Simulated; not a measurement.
# ScAl3: symmetry broken, then relaxed, part 2 of 3

The task, for ScAl3: disturb the structure and relax it again.

DFT r2SCAN, scalar-relativistic, plane waves, PAW. The steps go on from the part before.

## (5) Relaxation of the disturbed structure

Input file input.yaml:

```yaml
crystal:
  lattice:
    - [-4.0855365693, 0.0, 0.0]
    - [0.0, 4.0855365693, 4.0855365693]
    - [0.0, 4.0855365693, -4.0855365693]
  atoms:
    - { symbol: Sc, position: [0.0036548858, 0.5319857667, 0.5235152286] }
    - { symbol: Sc, position: [-0.0036548858, -0.0319857667, -0.0235152286] }
    - { symbol: Al, position: [0.475820016, 0.2787761237, 0.7369674879] }
    - { symbol: Al, position: [0.524179984, 0.7212238763, 0.2630325121] }
    - { symbol: Al, position: [0.0102138112, 0.5424997012, 0.0013713156] }
    - { symbol: Al, position: [-0.0102138112, -0.0424997012, 0.4986286844] }
    - { symbol: Al, position: [0.4856645194, 0.2579149262, 0.1878694429] }
    - { symbol: Al, position: [0.5143354806, 0.7420850738, 0.8121305571] }
basis:
  ecutwfc: 500
kpoints:
  mp_grid: { grid: [8, 6, 6] }
hamiltonian:
  xc: r2scan
scf:
  occupations: { method: gaussian, width: 0.15 }
output:
  forces: true
  stress: true
  eigenvalues: true
relax:
  adjacent_minimum: "off"
  f_tol: 0.01
  max_steps: 80
  cell: { stress_tol: 0.1 }
```

On the command line:

```sh
> dft run input.yaml --threads 2 --pin off --max-ram 5120MiB --backend cpu --events-out ev --progress --plain --runs-dir out
```

Standard output:

```text
Warning: RAYON_NUM_THREADS=2 ignored (pool sized by the plan → 2); use --threads N
Engine: dft, aarch64-unknown-linux-gnu
Pseudopotentials: kind: paw
Pseudopotential: Sc, paw, valence charge 11, recommended cutoff 500 eV (meta_gga), Sc.paw
Pseudopotential: Al, paw, valence charge 3, recommended cutoff 500 eV (meta_gga), Al.paw
Functional definition: r2SCAN
  parameter k0 = 0.174
  parameter k1 = 0.065
  parameter a1 = 4.9479
  exchange = r2scan_x(k0 = k0, k1 = k1, a1 = a1)
  correlation = r2scan_c
Crystal: 8 atoms, lattice volume = 136.388 Å³
Basis set: ecut = 500 eV, 3435 PW (Γ), exchange–correlation on 120×180×180 points (64 copies of the dense FFT grid, shifted against one another)
Bands: 28, of which v1, the nominal top of the filled ones, is band 20 counted from 1 (19 counted from 0)
Symmetry: 1 space group operations
Space group: P1 (ITA 1), of the structure as read, at distance tolerance 5.1e-5 Å
k-points: 148 of 288 (time reversal used)
Non-local potential: Sc, projectors of the file, l = 0: 3, l = 1: 2, l = 2: 3, l = 3: 1
Non-local potential: Al, projectors of the file, l = 0: 2, l = 1: 2, l = 2: 1
PAW form: soft (Blöchl's): semilocal exchange-correlation on the pseudo side does not see the compensation charge
PAW frozen core: Sc, regenerated for the run's functional (the file was generated under x = pbe(κ = 0.804, μ = 0.2195149727645171), c = pbe(β = 0.06672455060314922))
PAW frozen core: Al, regenerated for the run's functional (the file was generated under x = pbe(κ = 0.804, μ = 0.2195149727645171), c = pbe(β = 0.06672455060314922))
PAW one-centre angular grid: Sc, 590 points (default); XC on 160 Gauss nodes
PAW one-centre angular grid: Al, 302 points (default); XC on 160 Gauss nodes
Initial density: superposition of atomic densities (neutral atoms: chi_scale 0, normalization atom), corrected by the library's trained network
Initial wavefunctions: pseudopotential atomic-orbital guess
Functional: x = r2scan, c = r2scan; τ floored in thin density (d = 2e-4 eV/Å³)
SCF iter   1: F=—  HF=-7524.928600 eV  |F-HF|=—  |Δ(HF+E_count)|=         —  Δρ=7.04e-3  dr2=6.95e-2  dr2_τ=5.58e-2  ethr=1.77e-3  ⟨swp⟩=6.4  Hψ=20312  notcnv=0
preconditioner: auto → Kerker (q_TF=auto, 2.224 Å⁻¹)  [metal: Δε(μ)=0.017 eV  Ē_g=5.992 eV  σ=0.150 eV  W_gap=0.06  n_scr=30 (ndim 8)  ℏωp=15.6 eV  f_vac=0.000  D(μ)=2.87/eV (n_scr^D=18)]
SCF iter   2: F=—  HF=-7525.069480 eV  |F-HF|=—  |Δ(HF+E_count)|=   1.41e-1  Δρ=3.24e-3  dr2=1.45e-2  dr2_τ=6.44e-4  ethr=1.74e-4  ⟨swp⟩=2.0  Hψ=8907  notcnv=0  defer=271
SCF iter   3: F=—  HF=-7525.068921 eV  |F-HF|=—  |Δ(HF+E_count)|=   5.58e-4  Δρ=1.22e-3  dr2=2.39e-3  dr2_τ=6.91e-5  ethr=3.62e-5  ⟨swp⟩=2.9  Hψ=6457  notcnv=0  defer=271
SCF iter   4: F=—  HF=-7525.068760 eV  |F-HF|=—  |Δ(HF+E_count)|=   1.62e-4  Δρ=2.97e-4  dr2=2.00e-4  dr2_τ=7.65e-6  ethr=5.96e-6  ⟨swp⟩=2.4  Hψ=5725  notcnv=0  defer=271
SCF iter   5: F=—  HF=-7525.068752 eV  |F-HF|=—  |Δ(HF+E_count)|=   7.82e-6  Δρ=1.46e-4  dr2=6.45e-5  dr2_τ=3.07e-6  ethr=5.00e-7  ⟨swp⟩=2.9  Hψ=7099  notcnv=0  defer=271
SCF iter   6: F=—  HF=-7525.068748 eV  |F-HF|=—  |Δ(HF+E_count)|=   4.15e-6  Δρ=3.07e-5  dr2=1.71e-6  dr2_τ=6.21e-8  ethr=1.61e-7  ⟨swp⟩=2.4  Hψ=5456  notcnv=0  defer=271
SCF iter   7: F=—  HF=-7525.068748 eV  |F-HF|=—  |Δ(HF+E_count)|=   5.84e-7  Δρ=8.84e-6  dr2=2.00e-7  dr2_τ=2.37e-9  ethr=4.29e-9  ⟨swp⟩=2.0  Hψ=5415  notcnv=0  defer=271
SCF iter   8: F=-7525.068748 eV  HF=-7525.068748 eV  |F-HF|=3.87e-9  |Δ(HF+E_count)|=   1.18e-7  Δρ=2.31e-6  dr2=1.16e-8  dr2_τ=4.22e-10  ethr=2.50e-10  ⟨swp⟩=9.8  Hψ=16985  notcnv=0
SCF 1 converged in 8 iterations: F = -7525.068748 eV  dr2 = 1.16e-8
relax step   1: F+E_penalty+E_count = -7525.06874830 eV  Δ(F+E_penalty+E_count) = +0.000e0 eV  max|allowed force component| = 3.785e0 eV/Å  Δτ_max = 0.0000 Å  P = +6.833 GPa  Ω = 136.388 Å³  (8 SCF iters, dr2 threshold 1.00e-7 eV, accepted)
Crystal: 8 atoms, lattice volume = 135.062 Å³
Basis set: ecut = 500 eV, 3439 PW (Γ), exchange–correlation on 120×180×180 points (64 copies of the dense FFT grid, shifted against one another)
Initial density: handed on by an earlier stage of this run
Initial wavefunctions: those handed on with the density
SCF iter   1: F=—  HF=-7526.994454 eV  |F-HF|=—  |Δ(HF+E_count)|=         —  Δρ=1.45e-2  dr2=1.29e0  dr2_τ=3.52e0  ethr=3.10e-3  ⟨swp⟩=7.2  Hψ=20423  notcnv=0
preconditioner: auto → Kerker (q_TF=auto, 2.227 Å⁻¹)  [metal: Δε(μ)=0.015 eV  Ē_g=6.028 eV  σ=0.150 eV  W_gap=0.06  n_scr=30 (ndim 8)  ℏωp=15.7 eV  f_vac=0.000  D(μ)=2.41/eV (n_scr^D=10)]
SCF iter   2: F=—  HF=-7527.219596 eV  |F-HF|=—  |Δ(HF+E_count)|=   2.25e-1  Δρ=8.74e-3  dr2=4.92e-1  dr2_τ=1.98e-3  ethr=3.10e-3  ⟨swp⟩=3.0  Hψ=8945  notcnv=0  defer=306
SCF iter   3: F=—  HF=-7527.105697 eV  |F-HF|=—  |Δ(HF+E_count)|=   1.14e-1  Δρ=2.35e-3  dr2=1.09e-2  dr2_τ=9.96e-4  ethr=1.23e-3  ⟨swp⟩=2.0  Hψ=6002  notcnv=0  defer=306
SCF iter   4: F=—  HF=-7527.105373 eV  |F-HF|=—  |Δ(HF+E_count)|=   3.24e-4  Δρ=7.90e-4  dr2=1.10e-3  dr2_τ=8.27e-5  ethr=2.72e-5  ⟨swp⟩=2.8  Hψ=6980  notcnv=0  defer=306
SCF iter   5: F=—  HF=-7527.105597 eV  |F-HF|=—  |Δ(HF+E_count)|=   2.23e-4  Δρ=4.06e-4  dr2=2.27e-4  dr2_τ=1.29e-5  ethr=2.76e-6  ⟨swp⟩=2.6  Hψ=6171  notcnv=0  defer=306
SCF iter   6: F=—  HF=-7527.105675 eV  |F-HF|=—  |Δ(HF+E_count)|=   7.86e-5  Δρ=1.61e-4  dr2=6.09e-5  dr2_τ=3.13e-6  ethr=5.67e-7  ⟨swp⟩=2.1  Hψ=6078  notcnv=0  defer=306
SCF iter   7: F=—  HF=-7527.105675 eV  |F-HF|=—  |Δ(HF+E_count)|=   4.46e-7  Δρ=5.39e-5  dr2=5.73e-6  dr2_τ=1.84e-7  ethr=1.52e-7  ⟨swp⟩=2.6  Hψ=5954  notcnv=0  defer=306
SCF iter   8: F=-7527.105678 eV  HF=-7527.105677 eV  |F-HF|=1.44e-7  |Δ(HF+E_count)|=   2.35e-6  Δρ=1.05e-5  dr2=2.43e-7  dr2_τ=3.29e-9  ethr=2.00e-9  ⟨swp⟩=10.4  Hψ=21578  notcnv=0
SCF 2 converged in 8 iterations: F = -7527.105678 eV  dr2 = 2.43e-7
relax step   2: F+E_penalty+E_count = -7527.10567751 eV  Δ(F+E_penalty+E_count) = -2.037e0 eV  max|allowed force component| = 1.026e0 eV/Å  Δτ_max = 0.1948 Å  P = +2.217 GPa  Ω = 135.062 Å³  energy of the carried Pulay correction = +2.775e-4 eV  (8 SCF iters, dr2 threshold 8.00e-7 eV, accepted)
Crystal: 8 atoms, lattice volume = 136.022 Å³
iter 1 solved again at ethr=5.46e-4 eV; its pass at ethr=3.10e-3 eV (dr2=2.18e-1 eV) is discarded
SCF iter   1: F=—  HF=-7527.433212 eV  |F-HF|=—  |Δ(HF+E_count)|=         —  Δρ=6.62e-3  dr2=2.19e-1  dr2_τ=2.73e-1  ethr=5.46e-4  ⟨swp⟩=1.0  Hψ=24543  notcnv=0
preconditioner: auto → Kerker (q_TF=auto, 2.225 Å⁻¹)  [metal: Δε(μ)=0.011 eV  Ē_g=6.010 eV  σ=0.150 eV  W_gap=0.04  n_scr=30 (ndim 8)  ℏωp=15.6 eV  f_vac=0.000  D(μ)=2.44/eV (n_scr^D=10)]
SCF iter   2: F=—  HF=-7527.550693 eV  |F-HF|=—  |Δ(HF+E_count)|=   1.17e-1  Δρ=4.11e-3  dr2=8.49e-2  dr2_τ=3.62e-4  ethr=5.46e-4  ⟨swp⟩=3.0  Hψ=7605  notcnv=0  defer=3
SCF iter   3: F=—  HF=-7527.534448 eV  |F-HF|=—  |Δ(HF+E_count)|=   1.62e-2  Δρ=1.97e-3  dr2=1.32e-2  dr2_τ=8.02e-4  ethr=2.12e-4  ⟨swp⟩=2.0  Hψ=5805  notcnv=0  defer=6
SCF iter   4: F=—  HF=-7527.533166 eV  |F-HF|=—  |Δ(HF+E_count)|=   1.28e-3  Δρ=4.23e-4  dr2=2.15e-4  dr2_τ=1.39e-5  ethr=3.30e-5  ⟨swp⟩=2.3  Hψ=5096  notcnv=0  defer=6
SCF iter   5: F=—  HF=-7527.533357 eV  |F-HF|=—  |Δ(HF+E_count)|=   1.91e-4  Δρ=1.64e-4  dr2=4.14e-5  dr2_τ=1.49e-6  ethr=5.37e-7  ⟨swp⟩=2.0  Hψ=5925  notcnv=0  defer=7
SCF iter   6: F=—  HF=-7527.533407 eV  |F-HF|=—  |Δ(HF+E_count)|=   4.95e-5  Δρ=6.19e-5  dr2=6.06e-6  dr2_τ=1.30e-7  ethr=1.03e-7  ⟨swp⟩=2.0  Hψ=5957  notcnv=0  defer=6
SCF iter   7: F=—  HF=-7527.533419 eV  |F-HF|=—  |Δ(HF+E_count)|=   1.27e-5  Δρ=2.17e-5  dr2=8.58e-7  dr2_τ=2.09e-8  ethr=1.51e-8  ⟨swp⟩=2.0  Hψ=5965  notcnv=0  defer=6
SCF iter   8: F=-7527.533422 eV  HF=-7527.533422 eV  |F-HF|=1.67e-8  |Δ(HF+E_count)|=   2.21e-6  Δρ=8.09e-6  dr2=1.29e-7  dr2_τ=6.86e-9  ethr=2.00e-9  ⟨swp⟩=6.8  Hψ=19455  notcnv=0
SCF 3 converged in 8 iterations: F = -7527.533422 eV  dr2 = 1.29e-7
relax step   3: F+E_penalty+E_count = -7527.53342159 eV  Δ(F+E_penalty+E_count) = -4.277e-1 eV  max|allowed force component| = 1.115e-1 eV/Å  Δτ_max = 0.2000 Å  P = +0.301 GPa  Ω = 136.022 Å³  energy of the carried Pulay correction = +7.628e-5 eV  (8 SCF iters, dr2 threshold 8.00e-7 eV, accepted)
Crystal: 8 atoms, lattice volume = 136.394 Å³
Basis set: ecut = 500 eV, 3463 PW (Γ), exchange–correlation on 120×180×180 points (64 copies of the dense FFT grid, shifted against one another)
iter 1 solved again at ethr=9.46e-6 eV; its pass at ethr=3.10e-3 eV (dr2=3.78e-3 eV) is discarded
SCF iter   1: F=—  HF=-7527.538654 eV  |F-HF|=—  |Δ(HF+E_count)|=         —  Δρ=8.66e-4  dr2=3.80e-3  dr2_τ=3.27e-3  ethr=9.46e-6  ⟨swp⟩=2.2  Hψ=19570  notcnv=0
preconditioner: auto → Kerker (q_TF=auto, 2.224 Å⁻¹)  [metal: Δε(μ)=0.007 eV  Ē_g=5.998 eV  σ=0.150 eV  W_gap=0.03  n_scr=30 (ndim 8)  ℏωp=15.6 eV  f_vac=0.000  D(μ)=2.50/eV (n_scr^D=10)]
SCF iter   2: F=—  HF=-7527.540359 eV  |F-HF|=—  |Δ(HF+E_count)|=   1.71e-3  Δρ=5.35e-4  dr2=1.45e-3  dr2_τ=7.15e-6  ethr=9.46e-6  ⟨swp⟩=2.0  Hψ=6521  notcnv=0
SCF iter   3: F=—  HF=-7527.540089 eV  |F-HF|=—  |Δ(HF+E_count)|=   2.70e-4  Δρ=2.80e-4  dr2=2.84e-4  dr2_τ=1.59e-5  ethr=3.64e-6  ⟨swp⟩=2.0  Hψ=5311  notcnv=0
SCF iter   4: F=—  HF=-7527.540063 eV  |F-HF|=—  |Δ(HF+E_count)|=   2.64e-5  Δρ=5.48e-5  dr2=3.60e-6  dr2_τ=2.74e-7  ethr=7.10e-7  ⟨swp⟩=2.3  Hψ=5068  notcnv=0
SCF iter   5: F=—  HF=-7527.540066 eV  |F-HF|=—  |Δ(HF+E_count)|=   3.76e-6  Δρ=2.46e-5  dr2=8.46e-7  dr2_τ=3.42e-8  ethr=2.00e-9  ⟨swp⟩=6.5  Hψ=19194  notcnv=0
SCF iter   6: F=-7527.540068 eV  HF=-7527.540068 eV  |F-HF|=1.79e-7  |Δ(HF+E_count)|=   1.33e-6  Δρ=8.95e-6  dr2=1.37e-7  dr2_τ=5.03e-9  ethr=2.00e-9  ⟨swp⟩=5.0  Hψ=16177  notcnv=0
SCF 4 converged in 6 iterations: F = -7527.540068 eV  dr2 = 1.37e-7
relax step   4: F+E_penalty+E_count = -7527.54006780 eV  Δ(F+E_penalty+E_count) = -6.646e-3 eV  max|allowed force component| = 3.339e-3 eV/Å  Δτ_max = 0.0259 Å  P = +0.027 GPa  Ω = 136.394 Å³  energy of the carried Pulay correction = -1.220e-6 eV  (6 SCF iters, dr2 threshold 8.00e-7 eV, accepted)
Initial wavefunctions: pseudopotential atomic-orbital guess (no wavefunctions were taken with the density)
iter 1 solved again at ethr=2.26e-7 eV; its pass at ethr=3.10e-3 eV (dr2=9.02e-5 eV) is discarded
SCF iter   1: F=—  HF=-7527.540071 eV  |F-HF|=—  |Δ(HF+E_count)|=         —  Δρ=9.53e-6  dr2=1.37e-7  dr2_τ=1.56e-8  ethr=2.26e-7  ⟨swp⟩=2.9  Hψ=29905  notcnv=0
preconditioner: auto → Kerker (q_TF=auto, 2.224 Å⁻¹)  [metal: Δε(μ)=0.066 eV  Ē_g=5.996 eV  σ=0.150 eV  W_gap=0.24  n_scr=30 (ndim 8)  ℏωp=15.6 eV  f_vac=0.000  D(μ)=2.49/eV (n_scr^D=10)]
SCF iter   2: F=—  HF=-7527.540073 eV  |F-HF|=—  |Δ(HF+E_count)|=   2.15e-6  Δρ=6.53e-6  dr2=7.07e-8  dr2_τ=1.10e-9  ethr=3.43e-10  ⟨swp⟩=2.0  Hψ=5908  notcnv=0
SCF iter   3: F=—  HF=-7527.540073 eV  |F-HF|=—  |Δ(HF+E_count)|=   1.76e-7  Δρ=2.76e-6  dr2=1.62e-8  dr2_τ=5.60e-10  ethr=1.77e-10  ⟨swp⟩=2.0  Hψ=5966  notcnv=0
SCF iter   4: F=—  HF=-7527.540074 eV  |F-HF|=—  |Δ(HF+E_count)|=   3.35e-8  Δρ=8.46e-7  dr2=2.06e-9  dr2_τ=1.08e-10  ethr=4.06e-11  ⟨swp⟩=2.0  Hψ=5997  notcnv=0
SCF iter   5: F=-7527.540074 eV  HF=-7527.540074 eV  |F-HF|=2.09e-11  |Δ(HF+E_count)|=  6.30e-10  Δρ=3.59e-7  dr2=2.83e-10  dr2_τ=1.49e-11  ethr=1.00e-12  ⟨swp⟩=2.7  Hψ=14832  notcnv=0
SCF 5 converged in 5 iterations: F = -7527.540074 eV  dr2 = 2.83e-10
relax step   5: F+E_penalty+E_count = -7527.54007353 eV  Δ(F+E_penalty+E_count) = -5.726e-6 eV  max|allowed force component| = 3.337e-3 eV/Å  Δτ_max = 0.0000 Å  P = +0.029 GPa  Ω = 136.394 Å³  stress off target by 9.86e-2 GPa  SCF on the basis re-selected at this cell (its energy is not comparable with the rows above)  (5 SCF iters)
basis re-selected at this cell: Δ(F+E_penalty+E_count) = -5.726e-6 eV, ΔP = +0.002 GPa vs the last step (what re-selecting the basis moved, of the pressure what is left beyond the Pulay correction that the steps carried, after the strain that the cell walked since its last selection, with what the two solves' SCF thresholds leave and, on support functions, any second-order correction that the steps lacked; it is no measure of the basis error at this ecutwfc). This SCF's stress stands 9.86e-2 GPa from its target on what of the cell is left free (relax.cell.stress_tol is 1.00e-1 GPa) and its largest allowed force component is 3.34e-3 eV/Å (relax.f_tol is 1.00e-2 eV/Å): within both
SCF converged after 5 iterations
Free energy (F): -7527.540074 eV
Harris-Foulkes:  -7527.540074 eV  (|F-HF|=2.09e-11)
Internal energy: -7527.512016 eV  (E = F + TS)
E sigma→0 (E₀):  -7527.526045 eV
Entropy (-TS):   -0.028057 eV (-3.507 meV/atom)
Fermi energy:    9.358234 eV
--- Per-component energies (eV) ---
  E_band       = -276.146199
  E_kinetic    = 668.103095
  E_local      = -2003.256741  (includes V_loc(G=0)·N_el)
  E_nonlocal   = 223.422149
  E_hartree    = 775.273727
  E_xc         = -424.122818
  E_vxc        = -474.260321  (∫ρ·V_xc dr)
  E_paw        = -4768.711264  (= ΣΔE_a)
  E_vpaw       = -266.333369  (= ΣTr[D̂ρ^β])
  E_aug_tail   = 0.000005  (compensation charges beyond the density's cutoff)
  E_vtau       = 25.631685  (kinetic-family band-sum trace: ∫τ·v_τ [+ j·A + Jᵃ·Aᵃ] dr)
  E_ewald      = -1997.382537
  E_core_change = -0.837632  (= ΣΔE_core)
  E_smearing   = -0.028057  (= −TS)
  E_closure    = -0.000000  (closes the sum)
  Σ components = -7527.540074   (vs F -7527.540074, Δ=0.00e0)
--- Forces (eV/Å), atoms counted from 1 ---
  atom   1  Sc    -0.00143482    -0.00040022     0.00118514
  atom   2  Sc     0.00048174     0.00333737     0.00254551
  atom   3  Al    -0.00109895    -0.00110753    -0.00079279
  atom   4  Al     0.00197801     0.00028096     0.00116751
  atom   5  Al    -0.00038414    -0.00032387    -0.00277146
  atom   6  Al    -0.00078606     0.00065135    -0.00085174
  atom   7  Al    -0.00061875    -0.00095133    -0.00329092
  atom   8  Al     0.00186291    -0.00148710     0.00280901
  max |Σ_I F_I| component: 3.80e-7 eV/Å
--- Stress (GPa, compression-positive) ---
       -0.014740       0.004376       0.010035
        0.004376       0.006197       0.014365
        0.010035       0.014365       0.095355
  P = ⅓ Tr σ = 0.0289 GPa (0.289 kbar)
--- Band table (eV; the first three rows and the last of 148) ---
  k-point 0: bands = ["-41.7943", "-41.7915", "-19.5450", "-19.5448", "-19.5164", "-19.5147", "-19.5143", "-19.5108", "-1.3398", "2.1518", "3.3232", "3.3260", "4.6146", "6.5850", "6.6100", "7.2667", "7.2968", "7.3051", "8.7312", "8.7333", "10.4932", "10.6303", "10.7213", "10.7232", "10.7297", "10.8060", "11.6376", "12.1023"]
  k-point 1: bands = ["-41.7941", "-41.7916", "-19.5432", "-19.5428", "-19.5169", "-19.5165", "-19.5161", "-19.5112", "-1.2045", "1.6186", "3.4104", "3.4282", "5.3253", "5.8262", "6.1419", "7.2938", "7.4159", "8.2187", "8.4362", "8.8258", "10.5143", "10.5410", "10.6509", "10.8861", "10.9906", "11.2269", "11.3467", "11.8148"]
  k-point 2: bands = ["-41.7936", "-41.7922", "-19.5382", "-19.5373", "-19.5230", "-19.5221", "-19.5150", "-19.5122", "-0.8045", "0.6872", "3.7348", "3.7965", "4.9469", "5.2790", "6.5971", "7.3955", "7.6828", "7.9714", "9.0976", "9.4437", "9.9012", "9.9577", "10.0386", "11.2926", "11.3502", "11.6610", "12.0113", "12.3190"]
  k-point 147: bands = ["-41.7916", "-41.7914", "-19.5461", "-19.5461", "-19.5451", "-19.5449", "-19.5092", "-19.5088", "2.1421", "2.1459", "3.3100", "3.3118", "3.3128", "3.3164", "4.6125", "4.6126", "8.7412", "8.7461", "8.7510", "8.7545", "10.5151", "10.5206", "10.8311", "10.8385", "11.6271", "11.6294", "12.0874", "12.0908"]
--- Relaxed structure (4 steps of the walk, 4 accepted, 1 SCFs on fresh bases) ---
  F+E_penalty+E_count = -7527.54007353 eV   max|allowed force component| = 3.337e-3 eV/Å   (the final SCF, on the basis selected at the relaxed cell)
  cell:  # Å, volume = 136.3942 Å³
    - [-4.0917464366400775, 0.00011641585283905643, 0.00026538668089701254]
    - [-0.000381802533736069, 4.083227247607317, 4.080983902014329]
    - [0.0001489708280579561, 4.084062254263106, -4.081818908670118]
  atoms:
    - { symbol: Sc, position: [-2.5034964637912864e-5, 0.4999993529028819, 0.5000178139634491] }
    - { symbol: Sc, position: [1.933062395345203e-5, -5.974484615193528e-5, -1.3008036884038583e-5] }
    - { symbol: Al, position: [0.4999510559321776, 0.2500035970907559, 0.7499906264999256] }
    - { symbol: Al, position: [0.5000662872843075, 0.7499905101636732, 0.2500510728799369] }
    - { symbol: Al, position: [-1.1206392782837784e-5, 0.5000199846220531, -3.1326224838479355e-5] }
    - { symbol: Al, position: [-3.031199819536566e-5, 5.5826972755745885e-6, 0.4999677602803887] }
    - { symbol: Al, position: [0.4999684634194651, 0.25009365072475503, 0.24991620652034371] }
    - { symbol: Al, position: [0.5000614160957122, 0.7499470666447564, 0.7501008541176787] }
```

It took 5.1 min on 2 threads of Arm Neoverse V2, shared host; peak memory 0.99 GiB.

The steps of the relaxation:

| step | E - E(step 1) (eV/cell) | largest force component (eV/Å) | pressure (GPa) | volume (Å³) |
| --- | --- | --- | --- | --- |
| 1 | 0.0000 | 3.7848 | 6.83 | 136.39 |
| 2 | -2.0369 | 1.0256 | 2.22 | 135.06 |
| 3 | -2.4647 | 0.1115 | 0.30 | 136.02 |
| 4 | -2.4713 | 0.0033 | 0.03 | 136.39 |
| 5 | -2.4713 | 0.0033 | 0.03 | 136.39 |

Step 1 is the start. Step 5 repeats the geometry before it on a plane-wave basis chosen anew for that cell, so its energy need not be comparable with the rows above.

|  | before | after | change |
| --- | --- | --- | --- |
| a (Å) | 4.086 | 4.092 | +0.2 % |
| b (Å) | 5.778 | 5.773 | -0.1 % |
| c (Å) | 5.778 | 5.774 | -0.1 % |
| α (°) | 90.00 | 89.97 | 0.0 % |
| volume (Å³/atom) | 17.05 | 17.05 | 0.0 % |
| shortest distance (Å) | 2.463 | 2.886 | +17.2 % |
| space group (0.01 Å) | P1 | P4/mmm | changed |

[end of part 2 of 3]
